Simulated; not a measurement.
# CH₃NO₂Si: one molecule under many settings

How do the results and run time of CH₃NO₂Si respond when the settings are drawn wide?

Computed with an electronic-structure code, Gaussian basis. Level: the settings change from run to run.

## 1. The geometry

The structure was relaxed beforehand with PBE0-D4 in a triple-zeta def2 set.

8 atoms, charge 0, spin multiplicity 1.

Atoms are counted from 1 here; the program's logs count them from 0.

Bond lengths: N1–C2 1.243 Å, N1–H6 1.023 Å, C2–O3 1.424 Å, C2–Si4 1.786 Å, O3–Si4 1.679 Å, Si4–O5 1.619 Å, Si4–H7 1.469 Å, O5–H8 0.960 Å. Angles: C2–N1–H6 111.7°, N1–C2–O3 131.1°, N1–C2–Si4 166.9°, O3–C2–Si4 61.9°, C2–O3–Si4 69.7°, C2–Si4–O3 48.4°, C2–Si4–O5 125.8°, C2–Si4–H7 125.8°, O3–Si4–O5 120.0°, O3–Si4–H7 118.1°, O5–Si4–H7 106.4°, Si4–O5–H8 119.0°.

## 2. CCSD/cc-pVDZ

This run has multiplicity 3, atoms shaken by 0.08 Å, the search for lower states set to off.

in.yaml

```yaml
crystal:
  periodic: [false, false, false]
  atoms:
    - {symbol: N, position_ang: [-0.519028, 1.754313, 0.619537]}
    - {symbol: C, position_ang: [-0.209291, 0.921600, 0.206044]}
    - {symbol: O, position_ang: [0.570873, 0.093216, 1.112804]}
    - {symbol: Si, position_ang: [0.573292, -0.580088, -0.446007]}
    - {symbol: O, position_ang: [-0.303804, -1.811463, -1.029039]}
    - {symbol: H, position_ang: [-0.676897, 2.034368, 1.447278]}
    - {symbol: H, position_ang: [1.812404, -0.655569, -1.151438]}
    - {symbol: H, position_ang: [-1.308142, -1.914138, -0.796232]}
basis:
  gaussian: {orbitals: cc-pVDZ}
magnetization: {spin_polarized: true, initial_magnetization: 2}
hamiltonian: {xc: {name: HF}}
correlation: {method: ccsd}
scf: {lower_state_search: off}
```

Started as:

```
$ dft run in.yaml --threads 2 --pin off --events-out ev --progress --plain --max-ram 4352MiB
```

Log, cut to the lines that bear on the results:

```text
Functional definition: HF
  name "HF"
  cite "Fock, Z. Phys. 61, 126 (1930) doi:10.1007/BF01340294"
  parent pbe
[...]
836 factors; integrals over basis functions are off by at most 1.6e-3 eV
[...]
mean field -14485.84419898 eV, -532.3449554545 hartree, gradient 2.1e-6 eV, S^2 2.054331; 0 other end points of the search recorded, 0 dependent functions left out
9 core orbitals not correlated: weight in the atoms' cores, before any rotation towards them, 1.000 or more for the frozen orbitals, at most 0.000 for the correlated occupied ones
reference -14485.84419898 eV, -532.3449554545 hartree; 15, 13 occupied and 65, 67 virtual orbitals, 836 factors
second order -19.53884012 eV of doubles, -0.00000000 eV of singles
cycle   1  -19.62754606 eV  change   -8.9e-2 eV  update   1.2e-1
[...]
cycle  16  -20.37285751 eV  change    1.9e-5 eV  update   2.5e-5
Total energy: -14506.21705648 eV, -533.0936441587 hartree
Checks for a lower state left out: stability, starts, cluster_reference, orbital_swaps, neighbouring_geometries, increment
```

Run time: 13 s. Hardware: 2 threads of Intel Xeon 6975P-C, shared host; peak memory 0.65 GiB.

⟨S²⟩ 2.054, T1 0.025.

## 3. PBE0/pcseg-2

Options: multiplicity 3, restricted open-shell orbitals, high accuracy.

in.yaml

```yaml
crystal:
  periodic: [false, false, false]
  atoms:
    - {symbol: N, position_ang: [-0.583108, 2.008375, 0.501123]}
    - {symbol: C, position_ang: [-0.070214, 0.903543, 0.251076]}
    - {symbol: O, position_ang: [0.420607, -0.117758, 1.112994]}
    - {symbol: Si, position_ang: [0.575559, -0.587209, -0.491896]}
    - {symbol: O, position_ang: [-0.305174, -1.819608, -1.062066]}
    - {symbol: H, position_ang: [-0.637168, 2.181714, 1.507378]}
    - {symbol: H, position_ang: [1.929444, -0.759920, -1.034559]}
    - {symbol: H, position_ang: [-1.237745, -1.866340, -0.839747]}
basis:
  gaussian: {orbitals: pcseg-2}
magnetization: {spin_polarized: false, initial_magnetization: 2}
hamiltonian: {xc: {name: PBE0}}
accuracy: high
```

The command is unchanged.

Log, cut to the lines that bear on the results:

```text
Functional definition: PBE0
  name "PBE0"
  cite "Adamo & Barone, J. Chem. Phys. 110, 6158 (1999) doi:10.1063/1.478522"
  cite "Perdew, Burke & Ernzerhof, Phys. Rev. Lett. 77, 3865 (1996) doi:10.1103/PhysRevLett.77.3865"
  parent pbe
[...]
3555 factors; integrals over basis functions are off by at most 1.5e-8 eV
[...]
mean field -14535.93608977 eV, -534.1857984878 hartree, gradient 1.1e-8 eV, S^2 2.000000; 8 other end points of the search recorded, 0 dependent functions left out
reference -14535.93609333 eV, -534.1857986187 hartree; 24, 22 occupied and 172, 174 virtual orbitals, 3555 factors
Total energy: -14535.93609333 eV, -534.1857986187 hartree
```

Run time: 46 s. Hardware: 2 threads of Intel Xeon 6975P-C, shared host; peak memory 1.3 GiB.

## 4. wPBEh/aug-pcseg-2

Options: unrestricted orbitals, atoms shaken by 0.15 Å.

in.yaml

```yaml
crystal:
  periodic: [false, false, false]
  atoms:
    - {symbol: N, position_ang: [-0.513236, 1.900176, 0.468020]}
    - {symbol: C, position_ang: [-0.095168, 0.806703, 0.314580]}
    - {symbol: O, position_ang: [0.524860, -0.051035, 1.198892]}
    - {symbol: Si, position_ang: [0.209418, -0.346154, -0.293234]}
    - {symbol: O, position_ang: [-0.313653, -1.870684, -1.103187]}
    - {symbol: H, position_ang: [-0.856368, 2.274699, 1.533415]}
    - {symbol: H, position_ang: [1.704858, -0.908682, -1.211220]}
    - {symbol: H, position_ang: [-0.868138, -1.669961, -0.999249]}
basis:
  gaussian: {orbitals: aug-pcseg-2}
magnetization: {spin_polarized: true, initial_magnetization: 0}
hamiltonian: {xc: {name: wPBEh}}
output: {forces: true}
```

Same command.

Log, cut to the lines that bear on the results:

```text
Functional definition: wPBEh
  name "wPBEh"
  cite "Heyd, Scuseria & Ernzerhof, J. Chem. Phys. 118, 8207 (2003) doi:10.1063/1.1564060"
  cite "Krukau, Vydrov, Izmaylov & Scuseria, J. Chem. Phys. 125, 224106 (2006) doi:10.1063/1.2404663"
  cite "Heyd & Scuseria, J. Chem. Phys. 120, 7274 (2004) doi:10.1063/1.1668634"
  cite "Ernzerhof & Perdew, J. Chem. Phys. 109, 3313 (1998) doi:10.1063/1.476928"
  cite "Perdew, Burke & Ernzerhof, Phys. Rev. Lett. 77, 3865 (1996) doi:10.1103/PhysRevLett.77.3865"
  parent pbe
[...]
1301 factors; their error is unknown
163 factors; integrals over basis functions are off by at most 2.3e-6 eV
[...]
mean field -14523.14666401 eV, -533.7157957600 hartree, gradient 3.7e-5 eV, S^2 0.000000; 0 other end points of the search recorded, 0 dependent functions left out
[...]
reference -14523.14673352 eV, -533.7157983144 hartree; 23, 23 occupied and 280, 280 virtual orbitals, 1301 factors
Total energy: -14523.14673352 eV, -533.7157983144 hartree
Atom 0 at    -0.513236     1.900176     0.468020 Å, force    -5.064431     7.134554     4.084559 eV/Å
Atom 1 at    -0.095168     0.806703     0.314580 Å, force    -6.402269    24.716217    14.098480 eV/Å
Atom 2 at     0.524860    -0.051035     1.198892 Å, force    -0.189749    -0.718456     3.173989 eV/Å
Atom 3 at     0.209418    -0.346154    -0.293234 Å, force    14.154771   -33.825704   -20.975193 eV/Å
Atom 4 at    -0.313653    -1.870684    -1.103187 Å, force    73.715081   -21.734618   -10.736104 eV/Å
Atom 5 at    -0.856368     2.274699     1.533415 Å, force     2.265548    -1.301939    -3.599063 eV/Å
Atom 6 at     1.704858    -0.908682    -1.211220 Å, force    -1.700561     2.028646     1.554294 eV/Å
Atom 7 at    -0.868138    -1.669961    -0.999249 Å, force   -76.778391    23.701301    12.399037 eV/Å
Dipole moment:    -0.545898     0.291056     0.329666 e Å
```

It took 25 s on 2 threads of Intel Xeon 6975P-C, shared host; peak memory 1.3 GiB.

Largest force 81.304 eV/Å, dipole 3.37 D, ⟨S²⟩ 0.000.

## 5. B2GP-PLYP/aug-pcseg-2

Options: atoms shaken by 0.03 Å, high accuracy.

in.yaml

```yaml
crystal:
  periodic: [false, false, false]
  atoms:
    - {symbol: N, position_ang: [-0.649995, 2.029719, 0.492351]}
    - {symbol: C, position_ang: [-0.068643, 0.927647, 0.242770]}
    - {symbol: O, position_ang: [0.393727, -0.115825, 1.120576]}
    - {symbol: Si, position_ang: [0.570410, -0.564061, -0.523870]}
    - {symbol: O, position_ang: [-0.335976, -1.802769, -1.114554]}
    - {symbol: H, position_ang: [-0.665575, 2.170373, 1.484978]}
    - {symbol: H, position_ang: [1.928929, -0.739558, -1.026499]}
    - {symbol: H, position_ang: [-1.244925, -1.833127, -0.839897]}
basis:
  gaussian: {orbitals: aug-pcseg-2}
hamiltonian: {xc: {name: B2GP-PLYP}}
accuracy: high
output: {forces: true}
```

The command is unchanged.

Log, cut to the lines that bear on the results:

```text
Functional definition: B2GP-PLYP
  name "B2GP-PLYP"
  cite "Karton, Tarnopolsky, Lamère, Schatz & Martin, J. Phys. Chem. A 112, 12868 (2008) doi:10.1021/jp801805p"
  cite "Becke, Phys. Rev. A 38, 3098 (1988) doi:10.1103/PhysRevA.38.3098"
  cite "Lee, Yang & Parr, Phys. Rev. B 37, 785 (1988) doi:10.1103/PhysRevB.37.785"
[...]
4706 factors; integrals over basis functions are off by at most 3.7e-9 eV
[...]
mean field -14530.14810957 eV, -533.9730941387 hartree, gradient 3.0e-8 eV, S^2 0.000000; 0 other end points of the search recorded, 0 dependent functions left out
9 core orbitals not correlated: weight in the atoms' cores, before any rotation towards them, 1.000 or more for the frozen orbitals, at most 0.000 for the correlated occupied ones
reference -14530.14813234 eV, -533.9730949755 hartree; 14, 14 occupied and 280, 280 virtual orbitals, 4706 factors
second order -29.70220321 eV of doubles, -0.00000000 eV of singles
[...]
Total energy: -14540.84092550 eV, -534.3660478761 hartree
Atom 0 at    -0.649995     2.029719     0.492351 Å, force     1.073658    -1.393246    -0.875139 eV/Å
Atom 1 at    -0.068643     0.927647     0.242770 Å, force    -0.850772     0.772187     0.125038 eV/Å
Atom 2 at     0.393727    -0.115825     1.120576 Å, force     0.089194     0.105497    -0.786990 eV/Å
Atom 3 at     0.570410    -0.564061    -0.523870 Å, force    -0.414214    -0.314183     0.549879 eV/Å
Atom 4 at    -0.335976    -1.802769    -1.114554 Å, force     0.864303     0.698339     0.195033 eV/Å
Atom 5 at    -0.665575     2.170373     1.484978 Å, force    -0.235373     0.198045     0.774517 eV/Å
Atom 6 at     1.928929    -0.739558    -1.026499 Å, force    -0.075482    -0.001251    -0.056182 eV/Å
Atom 7 at    -1.244925    -1.833127    -0.839897 Å, force    -0.451314    -0.065388     0.073845 eV/Å
Dipole moment:     0.025414    -0.406118    -0.124947 e Å
```

Wall time 2 min (2 threads of Intel Xeon 6975P-C, shared host); peak memory 2.9 GiB.

Largest force 1.965 eV/Å, dipole 2.04 D.

## 6. SVWN5/cc-pVTZ-DK

This run has charge +1, multiplicity 2, restricted open-shell orbitals, high accuracy.

in.yaml

```yaml
crystal:
  periodic: [false, false, false]
  atoms:
    - {symbol: N, position_ang: [-0.583108, 2.008375, 0.501123]}
    - {symbol: C, position_ang: [-0.070214, 0.903543, 0.251076]}
    - {symbol: O, position_ang: [0.420607, -0.117758, 1.112994]}
    - {symbol: Si, position_ang: [0.575559, -0.587209, -0.491896]}
    - {symbol: O, position_ang: [-0.305174, -1.819608, -1.062066]}
    - {symbol: H, position_ang: [-0.637168, 2.181714, 1.507378]}
    - {symbol: H, position_ang: [1.929444, -0.759920, -1.034559]}
    - {symbol: H, position_ang: [-1.237745, -1.866340, -0.839747]}
basis:
  gaussian: {orbitals: cc-pVTZ-DK}
total_charge: 1
magnetization: {spin_polarized: false, initial_magnetization: 1}
hamiltonian: {xc: {name: SVWN5}}
accuracy: high
```

Launched as before.

Log, cut to the lines that bear on the results:

```text
Functional definition: SVWN5
  name "SVWN5"
  cite "Dirac, Proc. Camb. Phil. Soc. 26, 376 (1930) doi:10.1017/S0305004100016108"
  cite "Slater, Phys. Rev. 81, 385 (1951) doi:10.1103/PhysRev.81.385"
  cite "Vosko, Wilk & Nusair, Can. J. Phys. 58, 1200 (1980) doi:10.1139/p80-159"
[...]
3455 factors; integrals over basis functions are off by at most 4.0e-9 eV
[...]
mean field -14479.67689290 eV, -532.1183111367 hartree, gradient 7.0e-8 eV, S^2 0.750000; 4 other end points of the search recorded, 0 dependent functions left out
reference -14479.67689635 eV, -532.1183112635 hartree; 23, 22 occupied and 173, 174 virtual orbitals, 3455 factors
Total energy: -14479.67689635 eV, -532.1183112635 hartree
Relativity: scalar
```

Run time: 12 s. Hardware: 2 threads of Intel Xeon 6975P-C, shared host; peak memory 1.1 GiB.

## 7. BHLYP/def2-mTZVPP

This run has D3(BJ) dispersion.

Changes to in.yaml since step 6:

```diff
@@ -12,6 +12,4 @@
 basis:
-  gaussian: {orbitals: cc-pVTZ-DK}
-total_charge: 1
-magnetization: {spin_polarized: false, initial_magnetization: 1}
-hamiltonian: {xc: {name: SVWN5}}
-accuracy: high
+  gaussian: {orbitals: def2-mTZVPP}
+hamiltonian: {xc: {name: BHLYP}, dispersion: d3bj}
+output: {forces: true}
```

Same command.

Log, cut to the lines that bear on the results:

```text
Functional definition: BHLYP
  name "BHLYP"
  cite "Becke, J. Chem. Phys. 98, 1372 (1993) doi:10.1063/1.464304"
  cite "Becke, Phys. Rev. A 38, 3098 (1988) doi:10.1103/PhysRevA.38.3098"
  cite "Lee, Yang & Parr, Phys. Rev. B 37, 785 (1988) doi:10.1103/PhysRevB.37.785"
[...]
1214 factors; integrals over basis functions are off by at most 1.2e-3 eV
[...]
mean field -14546.87560898 eV, -534.5878184036 hartree, gradient 1.8e-5 eV, S^2 0.000000; 0 other end points of the search recorded, 0 dependent functions left out
[...]
reference -14546.87576140 eV, -534.5878240049 hartree; 23, 23 occupied and 110, 110 virtual orbitals, 1214 factors
Total energy: -14547.09351300 eV, -534.5958262286 hartree
Atom 0 at    -0.583108     2.008375     0.501123 Å, force     0.277808    -0.579940     0.250557 eV/Å
Atom 1 at    -0.070214     0.903543     0.251076 Å, force    -0.189697     0.372685     0.285939 eV/Å
Atom 2 at     0.420607    -0.117758     1.112994 Å, force    -0.120826     0.165494    -0.502205 eV/Å
Atom 3 at     0.575559    -0.587209    -0.491896 Å, force     0.259724    -0.166644     0.133284 eV/Å
Atom 4 at    -0.305174    -1.819608    -1.062066 Å, force    -0.303016     0.247659     0.212901 eV/Å
Atom 5 at    -0.637168     2.181714     1.507378 Å, force     0.031071    -0.080877    -0.383094 eV/Å
Atom 6 at     1.929444    -0.759920    -1.034559 Å, force    -0.302551     0.075358     0.108623 eV/Å
Atom 7 at    -1.237745    -1.866340    -0.839747 Å, force     0.347488    -0.033735    -0.106005 eV/Å
Dipole moment:    -0.023218    -0.416077    -0.123943 e Å
```

Wall time 2.6 s (2 threads of Intel Xeon 6975P-C, shared host); peak memory 0.29 GiB.

Largest force 0.690 eV/Å, dipole 2.09 D.

## 8. r2SCANh/def2-TZVPP

This run has density fitting with def2-universal-jkfit, finite nuclei.

Changes to in.yaml since step 7:

```diff
@@ -12,4 +12,4 @@
 basis:
-  gaussian: {orbitals: def2-mTZVPP}
-hamiltonian: {xc: {name: BHLYP}, dispersion: d3bj}
+  gaussian: {orbitals: def2-TZVPP, fitting: {mean_field: def2-universal-jkfit}, nuclear_model: gaussian}
+hamiltonian: {xc: {name: r2SCANh}}
 output: {forces: true}
```

The command is unchanged.

Log, cut to the lines that bear on the results:

```text
Functional definition: r2SCANh
  name "r2SCANh"
  cite "Bursch, Neugebauer, Ehlert & Grimme, J. Chem. Phys. 156, 134105 (2022) doi:10.1063/5.0086040"
  cite "Furness, Kaplan, Ning, Perdew & Sun, J. Phys. Chem. Lett. 11, 8208 (2020) doi:10.1021/acs.jpclett.0c02405"
  cite "Furness, Kaplan, Ning, Perdew & Sun, J. Phys. Chem. Lett. 11, 9248 (2020) doi:10.1021/acs.jpclett.0c03077"
  parent r2scan
[...]
488 factors; integrals over basis functions are off by at most 1.1e0 eV
[...]
mean field -14546.64283944 eV, -534.5792642807 hartree, gradient 5.7e-5 eV, S^2 0.000000; 0 other end points of the search recorded, 0 dependent functions left out
[...]
reference -14546.64284923 eV, -534.5792646404 hartree; 23, 23 occupied and 185, 185 virtual orbitals, 488 factors
Total energy: -14546.64284923 eV, -534.5792646404 hartree
Atom 0 at    -0.583108     2.008375     0.501123 Å, force    -0.025618     0.066910     0.097988 eV/Å
Atom 1 at    -0.070214     0.903543     0.251076 Å, force    -0.031064     0.073511    -0.212562 eV/Å
Atom 2 at     0.420607    -0.117758     1.112994 Å, force     0.079290    -0.175708     0.125717 eV/Å
Atom 3 at     0.575559    -0.587209    -0.491896 Å, force    -0.006335     0.002064    -0.016587 eV/Å
Atom 4 at    -0.305174    -1.819608    -1.062066 Å, force    -0.080505     0.043784     0.070200 eV/Å
Atom 5 at    -0.637168     2.181714     1.507378 Å, force     0.004272    -0.021411    -0.064891 eV/Å
Atom 6 at     1.929444    -0.759920    -1.034559 Å, force    -0.067201     0.004566     0.033005 eV/Å
Atom 7 at    -1.237745    -1.866340    -0.839747 Å, force     0.127161     0.006286    -0.032871 eV/Å
Dipole moment:    -0.049181    -0.419009    -0.074602 e Å
```

Run time: 3.9 s. Hardware: 2 threads of Intel Xeon 6975P-C, shared host; peak memory 0.32 GiB.

Largest force 0.230 eV/Å, dipole 2.06 D.

## 9. PBE0-DH/def2-TZVPD

This run has a grid of angular degree 11.

Changes to in.yaml since step 8:

```diff
@@ -12,4 +12,3 @@
 basis:
-  gaussian: {orbitals: def2-TZVPP, fitting: {mean_field: def2-universal-jkfit}, nuclear_model: gaussian}
-hamiltonian: {xc: {name: r2SCANh}}
-output: {forces: true}
+  gaussian: {orbitals: def2-TZVPD, final_grid: {core_spheres: 5, valence_spheres: 4, degree: 11}}
+hamiltonian: {xc: {name: PBE0-DH}}
```

Launched as before.

Log, cut to the lines that bear on the results:

```text
Functional definition: PBE0-DH
  name "PBE0-DH"
  cite "Brémond & Adamo, J. Chem. Phys. 135, 024106 (2011) doi:10.1063/1.3604569"
  cite "Perdew, Burke & Ernzerhof, Phys. Rev. Lett. 77, 3865 (1996) doi:10.1103/PhysRevLett.77.3865"
[...]
1460 factors; integrals over basis functions are off by at most 1.0e-3 eV
[...]
mean field -14535.85451712 eV, -534.1828007481 hartree, gradient 3.1e-6 eV, S^2 0.000000; 0 other end points of the search recorded, 0 dependent functions left out
9 core orbitals not correlated: weight in the atoms' cores, before any rotation towards them, 1.000 or more for the frozen orbitals, at most 0.000 for the correlated occupied ones
reference -14535.85453857 eV, -534.1828015365 hartree; 14, 14 occupied and 201, 201 virtual orbitals, 1460 factors
second order -31.49659618 eV of doubles, -0.00000000 eV of singles
Total energy: -14539.79161310 eV, -534.3274863566 hartree
```

Wall time 6 s (2 threads of Intel Xeon 6975P-C, shared host); peak memory 0.61 GiB.

## 10. CAM-B3LYP/def2-TZVP

This run has charge +1, multiplicity 2, coordinates scaled by 0.96, the search for lower states set to full.

in.yaml

```yaml
crystal:
  periodic: [false, false, false]
  atoms:
    - {symbol: N, position_ang: [-0.559783, 1.928040, 0.481078]}
    - {symbol: C, position_ang: [-0.067406, 0.867402, 0.241033]}
    - {symbol: O, position_ang: [0.403783, -0.113048, 1.068474]}
    - {symbol: Si, position_ang: [0.552536, -0.563720, -0.472221]}
    - {symbol: O, position_ang: [-0.292967, -1.746823, -1.019583]}
    - {symbol: H, position_ang: [-0.611681, 2.094446, 1.447083]}
    - {symbol: H, position_ang: [1.852266, -0.729523, -0.993177]}
    - {symbol: H, position_ang: [-1.188235, -1.791686, -0.806157]}
basis:
  gaussian: {orbitals: def2-TZVP}
total_charge: 1
magnetization: {spin_polarized: true, initial_magnetization: 1}
hamiltonian: {xc: {name: CAM-B3LYP}}
scf: {lower_state_search: full}
```

Launched as before.

Log, cut to the lines that bear on the results:

```text
Functional definition: CAM-B3LYP
  name "CAM-B3LYP"
  cite "Yanai, Tew & Handy, Chem. Phys. Lett. 393, 51 (2004) doi:10.1016/j.cplett.2004.06.011"
  cite "Iikura, Tsuneda, Yanai & Hirao, J. Chem. Phys. 115, 3540 (2001) doi:10.1063/1.1383587"
  cite "Becke, Phys. Rev. A 38, 3098 (1988) doi:10.1103/PhysRevA.38.3098"
  cite "Lee, Yang & Parr, Phys. Rev. B 37, 785 (1988) doi:10.1103/PhysRevB.37.785"
  cite "Vosko, Wilk & Nusair, Can. J. Phys. 58, 1200 (1980) doi:10.1139/p80-159"
[...]
  # Exact exchange under (alpha + beta erf(omega r))/r, Becke's under what is left of 1/r.
[...]
1030 factors; their error is unknown
264 factors; integrals over basis functions are off by at most 1.4e-5 eV
[...]
mean field -14538.47231028 eV, -534.2790028724 hartree, gradient 2.6e-5 eV, S^2 0.758572; 5 other end points of the search recorded, 0 dependent functions left out
reference -14538.47242254 eV, -534.2790069979 hartree; 23, 22 occupied and 156, 157 virtual orbitals, 1030 factors
Total energy: -14538.47242254 eV, -534.2790069979 hartree
```

Run time: 21 s. Hardware: 2 threads of Intel Xeon 6975P-C, shared host; peak memory 0.62 GiB.

⟨S²⟩ 0.759.

## 11. All runs side by side

```tsv
level	charge	multiplicity	geometry	functions	energy (eV)	time
CCSD/cc-pVDZ	0	3	shaken	89	-14506.217	13 s
PBE0/pcseg-2	0	3	relaxed	196	-14535.936	46 s
wPBEh/aug-pcseg-2	0	1	shaken	303	-14523.147	25 s
B2GP-PLYP/aug-pcseg-2	0	1	shaken	303	-14540.841	2 min
SVWN5/cc-pVTZ-DK	1	2	relaxed	196	-14479.677	12 s
BHLYP/def2-mTZVPP	0	1	relaxed	133	-14547.094	2.6 s
r2SCANh/def2-TZVPP	0	1	relaxed	208	-14546.643	3.9 s
PBE0-DH/def2-TZVPD	0	1	relaxed	224	-14539.792	6 s
CAM-B3LYP/def2-TZVP	1	2	scaled	179	-14538.472	21 s
```

## 12. Summary of results

| quantity | value |
| --- | --- |
| runs | 9 |
| quickest | BHLYP/def2-mTZVPP, 2.6 s |
| slowest | B2GP-PLYP/aug-pcseg-2, 2 min |
| spread of total energies, same state and geometry | 7.3 eV |
| dipole, same state and geometry | 2.06 to 2.09 D |

Run time spans a factor of 48, from BHLYP/def2-mTZVPP to B2GP-PLYP/aug-pcseg-2. The jobs differ in tasks and options as well as level. The totals spread over 7 eV; they can't be compared across methods or bases. At the PBE0-D4/def2-TZVP geometry and in the same state, runs without warnings or point charges leave forces up to 0.69 eV/Å (BHLYP/def2-mTZVPP), against 81.3 eV/Å where the atoms were moved.
